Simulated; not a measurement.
# O on a Ta(100) slab cut from the Fm-3m phase: a line through a two-coordinate scan

Aim: follow the energy of O on a Ta(100) slab cut from the Fm-3m phase (3 atoms of substrate and one adsorbate in a 1 × 1 cell) along one coordinate, height of O4 above the plane of Ta3, with the other held at position of O4 along the diagonal of the surface cell, from above Ta3 = 2.11 Å.

Computed with an electronic-structure code (DFT PBE, scalar-relativistic, plane waves, PAW, unless a step's input says otherwise).

1 further run of the same task is left out (set aside as unsound or not needed).

## (1) The starting structure

Symmetry: P4mm, No. 99, tetragonal system. Conventional cell: a = 2.986 Å, b = 2.986 Å, c = 21.175 Å, α = 90.00°, β = 90.00°, γ = 90.00°. Ta (site symmetry 4mm) has 8 Ta at 2.97 to 2.99 Å as nearest neighbours. Ta (site symmetry 4mm) is surrounded by 1 O at 2.70 Å and 12 Ta at 2.97 to 2.99 Å. Around Ta (site symmetry 4mm) lie 4 O at 2.20 Å. O (site symmetry 4mm) is surrounded by 5 Ta at 2.20 to 2.70 Å.

Structure file:

```xyz
4
Lattice="2.9861 0.0000 0.0000 0.0000 2.9861 0.0000 0.0000 0.0000 21.1754" Properties=species:S:1:pos:R:3 pbc="T T T"
Ta    1.4931    1.4931    4.0000
Ta    0.0000    0.0000    6.0879
Ta    1.4931    1.4931    8.1754
O     2.9861    2.9861    8.7854
```

This is the geometry of the first run shown, built on a cell relaxed beforehand with the same method.

## (2) The scan

Atoms count from 1 in the order of the input.

O is moved along a line over the surface and along the normal, above a rigid substrate.

The axes are (1) position of O4 along the diagonal of the surface cell, from above Ta3: 8 values from 0.00 to 3.70 Å, periodic; (2) height of O4 above the plane of Ta3: 8 values from 0.61 to 4.11 Å.

Nothing else is relaxed. Points are written as (first, second).

## (3) The run at (2.11 Å, 0.61 Å)

The cell repeats along c, and a dipole correction in the vacuum removes the field between the copies.

input.yaml

```yaml
crystal:
  lattice:
    - [2.9861255105, 0.0, 0.0]
    - [0.0, 2.9861255105, 0.0]
    - [0.0, 0.0, 21.1753974621]
  atoms:
    - { symbol: Ta, position: [0.5, 0.5, 0.1888984614] }
    - { symbol: Ta, position: [0.0, 0.0, 0.2874984376] }
    - { symbol: Ta, position: [0.5, 0.5, 0.3860800005] }
    - { symbol: O, position: [1.0, 1.0, 0.4148870158], spin: 2.0 }
basis:
  ecutwfc: 420
kpoints:
  mp_grid: { grid: [9, 9, 1] }
hamiltonian:
  xc: pbe
scf:
  occupations: { method: gaussian, width: 0.1 }
output:
  forces: true
  eigenvalues: true
  populations: true
magnetization:
  spin_polarized: true
efield:
  axis: 3
  dipole_correction: true
  ramp_width: 0.04
```

Run with:

```bash
dft run input.yaml --threads 1 --pin off --max-ram 3072MiB --backend cpu --events-out ev --progress --plain --runs-dir out
```

The log of the run, shortened:

```text
Warning: RAYON_NUM_THREADS=1 ignored (pool sized by the plan → 1); use --threads N
[...]
Pseudopotentials: kind: paw
Pseudopotential: Ta, paw, valence charge 13, recommended cutoff 420 eV (normal), Ta.paw
Pseudopotential: O, paw, valence charge 6, recommended cutoff 420 eV (normal), O.paw
Functional definition: PBE
[...]
Crystal: 4 atoms, lattice volume = 188.820 Å³
Basis set: ecut = 420 eV, 3555 PW (Γ), exchange–correlation on 40×40×288 points (8 copies of the dense FFT grid, shifted against one another)
Bands: 29, of which v1, the nominal top of the filled ones, is band 23 counted from 1 (22 counted from 0)
Symmetry: 8 space group operations
k-points: 15 of 81
[...]
Starting moments: Σ|m| = 2 μB on 1 of 4 sites
[...]
SCF iter   1: F=—  HF=-30363.702133 eV  |F-HF|=—  |Δ(HF+E_count)|=         —  Δρ=5.11e-2 (↑3.93e-2 ↓5.11e-2)  dr2=2.51e1  dr2_m=2.74e0  M=0.044 μB ∫|m|=0.271 μB  β_m=0.31  ethr=3.10e-3  p=0.000 e·Å  D=9.30e-7 V/Å  ΔV_dip=-0.00 eV  dr2_dipole=3.11e-1  V_vac-E_F(+/−)=6.35/6.35 eV  ⟨swp⟩=7.3 [...]
spin=Collinear: LDOS preconditioning applied to the charge; magnetization (m = ρ↑ − ρ↓) channel mixes plain (no charge-response kernel on spin).
[...]
density mixer auto → msr1: a metal under ldos (density of states about μ 1.91 of a free-electron gas's, 26 screened modes)
[...]
SCF iter  16: F=-30362.755606 eV  HF=-30362.755606 eV  |F-HF|=1.09e-10  |Δ(HF+E_count)|=   3.70e-9  Δρ=1.23e-7 (↑1.23e-7 ↓1.05e-7)  dr2=1.39e-10  dr2_m=1.28e-11  M=0.000 μB ∫|m|=0.000 μB  ethr=1.00e-12  p=0.069 e·Å  D=6.58e-2 V/Å  ΔV_dip=-1.39 eV  dr2_dipole=1.04e-11  [...]
WARN: the starting moments were not kept: the SCF closed with an absolute magnetisation of 6.5e-5 μB, where they sum to 2 μB in size (1 site). That is at most 0.1 of that sum. Measured as dr2_m measures the in/out step, that magnetisation stands 2.1e-10 eV from none, at or under the [...]
SCF converged after 16 iterations
Magnetization: 0.0001 μB (22.5000 up, 22.5000 down)
Absolute magnetization: 0.0001 μB (∫|ρ↑−ρ↓|, with the PAW one-centre terms)
Spin contamination: 0.0000 ħ² per cell (⟨S²⟩ above its minimum at these occupations)
Per-site moments (μB) at R_I (Å): [(1.5757601270478836e-5, 1.2249078158455338), (5.278079161057166e-6, 1.112720307400683), (8.247029424974812e-6, 0.9066157674015078), (4.747375143927634e-7, 0.9066157674015078)]
Free energy (F): -30362.755606 eV
[...]
E sigma→0 (E₀):  -30362.741617 eV
Entropy (-TS):   -0.027979 eV (-6.995 meV/atom)
Fermi energy:    3.527327 eV
Dipole field:    D = 0.065835 V/Å  (p = 0.068698 e·Å, saw-weighted, corrected)
Work function:   Φ+ = 3.1860 eV   Φ− = 4.5801 eV
Levels:          The Fermi level and band energies are counted from a zero that moves with the ramp; work functions are not
[...]
--- Forces (eV/Å), atoms counted from 1 ---
  atom   1  Ta    -0.00000000     0.00000000     0.45008024
  atom   2  Ta     0.00000000     0.00000000    -1.51118088
  atom   3  Ta     0.00000000     0.00000000     0.75424862
  atom   4  O     -0.00000000     0.00000000     0.30686246
[...]
--- Band table (eV; the first three rows and the last of 30) ---
[...]
--- Löwdin populations: 4 sites ---
  site symbol       q [e]    m [muB]
     0     Ta     12.8916     0.0000
     1     Ta     12.7641     0.0000
     2     Ta     12.3150     0.0000
     3      O      6.6498     0.0000
  spilling = 0.008434 (of n_electrons = 45.000000)
```

Run time: 24 s. Hardware: 1 thread of Arm Neoverse V2, shared host; peak memory 0.43 GiB.

From the log: work function 3.19 eV (top face), 4.58 eV (bottom face); dipole along +c 0.069 e·Å per cell.

## (4) The run at (2.11 Å, 1.09 Å)

input.yaml, as its differences from that of step 3:

```diff
@@ -9,3 +9,3 @@
     - { symbol: Ta, position: [0.5, 0.5, 0.3860800005] }
-    - { symbol: O, position: [1.0, 1.0, 0.4148870158], spin: 2.0 }
+    - { symbol: O, position: [1.0, 1.0, 0.4375548312], spin: 2.0 }
 basis:
```

Run with:

```bash
dft run input.yaml --threads 1 --pin off --max-ram 3072MiB --backend cpu --events-out ev --progress --plain --runs-dir out
```

The log of the run, shortened:

```text
[...]
WARN: the starting moments were not kept: the SCF closed with an absolute magnetisation of 4.9e-5 μB, where they sum to 2 μB in size (1 site). That is at most 0.1 of that sum. Measured as dr2_m measures the in/out step, that magnetisation stands 1.5e-10 eV from none, at or under the [...]
SCF converged after 13 iterations
Magnetization: 0.0000 μB (22.5000 up, 22.5000 down)
Absolute magnetization: 0.0000 μB (∫|ρ↑−ρ↓|, with the PAW one-centre terms)
Spin contamination: 0.0000 ħ² per cell (⟨S²⟩ above its minimum at these occupations)
Per-site moments (μB) at R_I (Å): [(1.0918955753774439e-5, 1.2249078158455338), (1.4877420893697945e-6, 1.2247947333004379), (4.0613568384344924e-6, 0.9802038817212221), (3.2979318091710963e-6, 0.9802038817212221)]
Free energy (F): -30362.275073 eV
[...]
E sigma→0 (E₀):  -30362.265120 eV
Entropy (-TS):   -0.019906 eV (-4.976 meV/atom)
Fermi energy:    2.606280 eV
Dipole field:    D = -0.051030 V/Å  (p = -0.053249 e·Å, saw-weighted, corrected)
Work function:   Φ+ = 5.5701 eV   Φ− = 4.4895 eV
Levels:          The Fermi level and band energies are counted from a zero that moves with the ramp; work functions are not
[...]
--- Forces (eV/Å), atoms counted from 1 ---
  atom   1  Ta     0.00000000     0.00000000     0.16445159
  atom   2  Ta     0.00000000     0.00000000    -1.56245679
  atom   3  Ta    -0.00000000     0.00000000     4.05344084
  atom   4  O      0.00000000     0.00000000    -2.65543719
[...]
--- Band table (eV; the first three rows and the last of 30) ---
[...]
--- Löwdin populations: 4 sites ---
  site symbol       q [e]    m [muB]
     0     Ta     12.9203     0.0000
     1     Ta     12.7853     0.0000
     2     Ta     12.2174     0.0000
     3      O      6.6644     0.0000
  spilling = 0.009169 (of n_electrons = 45.000000)
```

Run time: 21 s. Hardware: 1 thread of Arm Neoverse V2, shared host; peak memory 0.43 GiB.

From the log: work function 5.57 eV (top face), 4.49 eV (bottom face); dipole along +c -0.053 e·Å per cell.

## (5) The run at (2.11 Å, 1.56 Å)

input.yaml, as its differences from that of step 4:

```diff
@@ -9,3 +9,3 @@
     - { symbol: Ta, position: [0.5, 0.5, 0.3860800005] }
-    - { symbol: O, position: [1.0, 1.0, 0.4375548312], spin: 2.0 }
+    - { symbol: O, position: [1.0, 1.0, 0.4597504004], spin: 2.0 }
 basis:
```

Run with:

```bash
dft run input.yaml --threads 1 --pin off --max-ram 3072MiB --backend cpu --events-out ev --progress --plain --runs-dir out
```

The log of the run, shortened:

```text
Warning: RAYON_NUM_THREADS=1 ignored (pool sized by the plan → 1); use --threads N
[...]
Pseudopotentials: kind: paw
Pseudopotential: Ta, paw, valence charge 13, recommended cutoff 420 eV (normal), Ta.paw
Pseudopotential: O, paw, valence charge 6, recommended cutoff 420 eV (normal), O.paw
Functional definition: PBE
[...]
Crystal: 4 atoms, lattice volume = 188.820 Å³
Basis set: ecut = 420 eV, 3555 PW (Γ), exchange–correlation on 40×40×288 points (8 copies of the dense FFT grid, shifted against one another)
Bands: 29, of which v1, the nominal top of the filled ones, is band 23 counted from 1 (22 counted from 0)
Symmetry: 8 space group operations
k-points: 15 of 81
[...]
Starting moments: Σ|m| = 2 μB on 1 of 4 sites
[...]
SCF iter   1: F=—  HF=-30361.625847 eV  |F-HF|=—  |Δ(HF+E_count)|=         —  Δρ=4.76e-2 (↑3.00e-2 ↓4.76e-2)  dr2=2.25e1  dr2_m=1.86e0  M=0.443 μB ∫|m|=0.672 μB  β_m=0.38  ethr=3.10e-3  p=-0.000 e·Å  D=-1.20e-6 V/Å  ΔV_dip=0.00 eV  dr2_dipole=4.50e0  V_vac-E_F(+/−)=6.71/6.71 eV  ⟨swp⟩=6.9 [...]
WARN: the starting moments were not kept: the SCF closed with an absolute magnetisation of 1.0e-5 μB, where they sum to 2 μB in size (1 site). That is at most 0.1 of that sum. Measured as dr2_m measures the in/out step, that magnetisation stands 1.2e-11 eV from none, at or under the [...]
Per-site moments (μB) at R_I (Å): [(-5.087158731024259e-6, 1.2249078158455338), (3.1011652415248374e-7, 1.2247947333004379), (5.944965486076528e-7, 1.082926248116562), (-1.0204285710778122e-6, 1.082926248116562)]
Free energy (F): -30360.389949 eV
[...]
E sigma→0 (E₀):  -30360.382431 eV
Entropy (-TS):   -0.015037 eV (-3.759 meV/atom)
Fermi energy:    1.752220 eV
Dipole field:    D = -0.152210 V/Å  (p = -0.158829 e·Å, saw-weighted, corrected)
Work function:   Φ+ = 7.7243 eV   Φ− = 4.5012 eV
Levels:          The Fermi level and band energies are counted from a zero that moves with the ramp; work functions are not
[...]
--- Forces (eV/Å), atoms counted from 1 ---
  atom   1  Ta     0.00000000     0.00000000     0.01796787
  atom   2  Ta     0.00000000     0.00000000    -0.96267238
  atom   3  Ta     0.00000000     0.00000000     5.93549415
  atom   4  O      0.00000000     0.00000000    -4.99077025
[...]
--- Band table (eV; the first three rows and the last of 30) ---
[...]
--- Löwdin populations: 4 sites ---
  site symbol       q [e]    m [muB]
     0     Ta     12.9456    -0.0000
     1     Ta     12.8110     0.0000
     2     Ta     12.2824     0.0000
     3      O      6.5585    -0.0000
  spilling = 0.008945 (of n_electrons = 45.000000)
```

It took 24 s on 1 thread of Arm Neoverse V2, shared host; peak memory 0.43 GiB.

This gives work function 7.72 eV (top face), 4.50 eV (bottom face); dipole along +c -0.159 e·Å per cell.

(Part 1 of 2 ends here.)
